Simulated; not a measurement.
**Molecular dynamics of Li2O**

input.yaml

```yaml
accuracy: low
crystal:
  lattice:
    - [0.0, 4.623, 4.623]
    - [4.623, 0.0, 4.623]
    - [4.623, 4.623, 0.0]
  atoms:
    - { symbol: Li, position: [0.14021422, 0.14170524, 0.09197464] }
    - { symbol: Li, position: [0.38442378, 0.36869723, 0.38941535] }
    - { symbol: O, position: [-0.01266494, -0.00066472, 0.0097092] }
    - { symbol: Li, position: [0.1248076, 0.12834824, 0.63611419] }
    - { symbol: Li, position: [0.37611977, 0.37915263, 0.88733253] }
    - { symbol: O, position: [-0.01371247, 0.00867259, 0.50006999] }
    - { symbol: Li, position: [0.11596914, 0.64714077, 0.12764381] }
    - { symbol: Li, position: [0.37173056, 0.85545354, 0.38441678] }
    - { symbol: O, position: [-0.00609486, 0.5100652, -0.01842864] }
    - { symbol: Li, position: [0.12082449, 0.60926043, 0.63366864] }
    - { symbol: Li, position: [0.39658282, 0.8473838, 0.88519431] }
    - { symbol: O, position: [0.00653928, 0.51229755, 0.48917179] }
    - { symbol: Li, position: [0.64056074, 0.1213505, 0.15230632] }
    - { symbol: Li, position: [0.8860338, 0.39073426, 0.35398077] }
    - { symbol: O, position: [0.49426223, 0.01476286, -0.01140804] }
    - { symbol: Li, position: [0.62829005, 0.11492514, 0.6376471] }
    - { symbol: Li, position: [0.86938411, 0.37564386, 0.84812128] }
    - { symbol: O, position: [0.49872764, -0.01561077, 0.51679573] }
    - { symbol: Li, position: [0.65396659, 0.60829041, 0.11864211] }
    - { symbol: Li, position: [0.88409325, 0.87663061, 0.37779295] }
    - { symbol: O, position: [0.49690457, 0.49511452, 0.01905762] }
    - { symbol: Li, position: [0.61221407, 0.63244344, 0.60396552] }
    - { symbol: Li, position: [0.86392538, 0.88455384, 0.87757985] }
    - { symbol: O, position: [0.50604704, 0.48329484, 0.4925181] }
basis:
  ecutwfc: 420.0
kpoints:
  mp_grid: { grid: [2, 2, 2] }
hamiltonian:
  xc: pbe
scf:
  occupations: { method: fermi_dirac, width: 0.05 }
  lower_state_search: "off"
md:
  timestep: 1
  n_steps: 400
  ensemble: nve
  temperature: 650.0
  initial_velocities: maxwell_boltzmann
  seed: 494624
```

Command:

```bash
$ dft run input.yaml --threads 1 --pin off --max-ram 3072MiB --backend cpu --events-out ev --progress --plain --runs-dir out
```

It goes on from the last frame of an earlier run, with new velocities.

Output, in part (step lines):

```
md step     0: t =     0.00 fs  T =   650.0 K  F+E_penalty+E_count = -7838.01299405 eV  E_kin = 1.932437 eV  conserved = -7836.08055707 eV  (6 SCF iters)
md step     1: t =     1.00 fs  T =   643.4 K  F+E_penalty+E_count = -7837.99322552 eV  E_kin = 1.912696 eV  conserved = -7836.08052920 eV  (6 SCF iters)
md step     2: t =     2.00 fs  T =   630.8 K  F+E_penalty+E_count = -7837.95590823 eV  E_kin = 1.875450 eV  conserved = -7836.08045861 eV  (6 SCF iters)
md step     3: t =     3.00 fs  T =   612.8 K  F+E_penalty+E_count = -7837.90223421 eV  E_kin = 1.821888 eV  conserved = -7836.08034612 eV  (6 SCF iters)
md step     4: t =     4.00 fs  T =   589.9 K  F+E_penalty+E_count = -7837.83407811 eV  E_kin = 1.753884 eV  conserved = -7836.08019428 eV  (6 SCF iters)
md step     5: t =     5.00 fs  T =   563.1 K  F+E_penalty+E_count = -7837.75395311 eV  E_kin = 1.673946 eV  conserved = -7836.08000743 eV  (3 SCF iters)
md step     6: t =     6.00 fs  T =   533.2 K  F+E_penalty+E_count = -7837.66493668 eV  E_kin = 1.585145 eV  conserved = -7836.07979209 eV  (3 SCF iters)
md step     7: t =     7.00 fs  T =   501.5 K  F+E_penalty+E_count = -7837.57056462 eV  E_kin = 1.491009 eV  conserved = -7836.07955608 eV  (3 SCF iters)
[... lines left out ...]
md step   400: t =   400.00 fs  T =   550.2 K  F+E_penalty+E_count = -7837.71576672 eV  E_kin = 1.635620 eV  conserved = -7836.08014674 eV  (6 SCF iters)
```

The steps, from the saved trajectory:

```json
{"time (fs)": "0.0", "T (K)": "650", "potential energy less start (eV)": "0.000", "conserved less start (meV/atom)": "0.00"}
{"time (fs)": "13.0", "T (K)": "346", "potential energy less start (eV)": "0.905", "conserved less start (meV/atom)": "0.09"}
{"time (fs)": "26.0", "T (K)": "545", "potential energy less start (eV)": "0.313", "conserved less start (meV/atom)": "0.02"}
{"time (fs)": "39.0", "T (K)": "458", "potential energy less start (eV)": "0.571", "conserved less start (meV/atom)": "0.07"}
{"time (fs)": "52.0", "T (K)": "439", "potential energy less start (eV)": "0.628", "conserved less start (meV/atom)": "0.04"}
{"time (fs)": "65.0", "T (K)": "437", "potential energy less start (eV)": "0.633", "conserved less start (meV/atom)": "0.06"}
{"time (fs)": "78.0", "T (K)": "483", "potential energy less start (eV)": "0.497", "conserved less start (meV/atom)": "0.05"}
{"time (fs)": "91.0", "T (K)": "505", "potential energy less start (eV)": "0.433", "conserved less start (meV/atom)": "0.03"}
{"time (fs)": "104.0", "T (K)": "399", "potential energy less start (eV)": "0.748", "conserved less start (meV/atom)": "0.06"}
{"time (fs)": "117.0", "T (K)": "460", "potential energy less start (eV)": "0.565", "conserved less start (meV/atom)": "0.05"}
{"time (fs)": "130.0", "T (K)": "543", "potential energy less start (eV)": "0.319", "conserved less start (meV/atom)": "0.03"}
{"time (fs)": "143.0", "T (K)": "463", "potential energy less start (eV)": "0.558", "conserved less start (meV/atom)": "0.05"}
{"time (fs)": "156.0", "T (K)": "474", "potential energy less start (eV)": "0.525", "conserved less start (meV/atom)": "0.05"}
{"time (fs)": "169.0", "T (K)": "484", "potential energy less start (eV)": "0.494", "conserved less start (meV/atom)": "0.04"}
{"time (fs)": "182.0", "T (K)": "395", "potential energy less start (eV)": "0.760", "conserved less start (meV/atom)": "0.06"}
{"time (fs)": "195.0", "T (K)": "507", "potential energy less start (eV)": "0.428", "conserved less start (meV/atom)": "0.05"}
{"time (fs)": "208.0", "T (K)": "504", "potential energy less start (eV)": "0.436", "conserved less start (meV/atom)": "0.04"}
{"time (fs)": "221.0", "T (K)": "429", "potential energy less start (eV)": "0.658", "conserved less start (meV/atom)": "0.05"}
{"time (fs)": "234.0", "T (K)": "428", "potential energy less start (eV)": "0.662", "conserved less start (meV/atom)": "0.05"}
{"time (fs)": "247.0", "T (K)": "424", "potential energy less start (eV)": "0.674", "conserved less start (meV/atom)": "0.06"}
{"time (fs)": "260.0", "T (K)": "509", "potential energy less start (eV)": "0.420", "conserved less start (meV/atom)": "0.04"}
{"time (fs)": "273.0", "T (K)": "428", "potential energy less start (eV)": "0.661", "conserved less start (meV/atom)": "0.06"}
{"time (fs)": "286.0", "T (K)": "560", "potential energy less start (eV)": "0.269", "conserved less start (meV/atom)": "0.01"}
{"time (fs)": "299.0", "T (K)": "397", "potential energy less start (eV)": "0.754", "conserved less start (meV/atom)": "0.07"}
{"time (fs)": "312.0", "T (K)": "470", "potential energy less start (eV)": "0.536", "conserved less start (meV/atom)": "0.04"}
{"time (fs)": "325.0", "T (K)": "524", "potential energy less start (eV)": "0.376", "conserved less start (meV/atom)": "0.03"}
{"time (fs)": "338.0", "T (K)": "430", "potential energy less start (eV)": "0.655", "conserved less start (meV/atom)": "0.06"}
{"time (fs)": "351.0", "T (K)": "493", "potential energy less start (eV)": "0.467", "conserved less start (meV/atom)": "0.03"}
{"time (fs)": "364.0", "T (K)": "440", "potential energy less start (eV)": "0.627", "conserved less start (meV/atom)": "0.05"}
{"time (fs)": "377.0", "T (K)": "443", "potential energy less start (eV)": "0.616", "conserved less start (meV/atom)": "0.04"}
{"time (fs)": "390.0", "T (K)": "468", "potential energy less start (eV)": "0.541", "conserved less start (meV/atom)": "0.05"}
```

All steps were run. The conserved energy stayed within 0.094 meV per atom of its start (net change 0.017 meV per atom), so the integration is sound. A run of 0.4 ps of so small a system gives no equilibrium averages. Limits of this set-up: coarse k mesh, low accuracy level.

Mean squared displacements from the first frame to the last, about the centre of mass: Li 0.06 Å², O 0.02 Å².

Last frame:

```xyz
24
Lattice="0.0000 4.6230 4.6230 4.6230 0.0000 4.6230 4.6230 4.6230 0.0000" Properties=species:S:1:pos:R:3
Li 1.166 1.182 1.062
Li 3.350 3.742 3.592
O 0.054 -0.032 0.009
Li 3.547 3.328 1.108
Li 5.803 5.755 3.443
O 2.437 2.239 0.013
Li 3.452 1.292 3.534
Li 5.842 3.427 5.754
O 2.317 -0.008 2.325
Li 5.657 3.535 3.336
Li 7.971 5.620 5.810
O 4.584 2.380 2.307
Li 0.948 3.578 3.463
Li 3.359 5.764 5.896
O -0.012 2.293 2.236
Li 3.490 5.731 3.569
Li 5.952 8.212 5.608
O 2.243 4.631 2.369
Li 3.578 3.410 5.674
Li 5.859 5.880 8.123
O 2.313 2.232 4.670
Li 5.686 5.871 5.995
Li 8.158 7.987 7.929
O 4.622 4.609 4.593
```

Run time: 17 min on 1 thread of Arm Neoverse V2, on a shared host, peak memory 0.51 GiB.
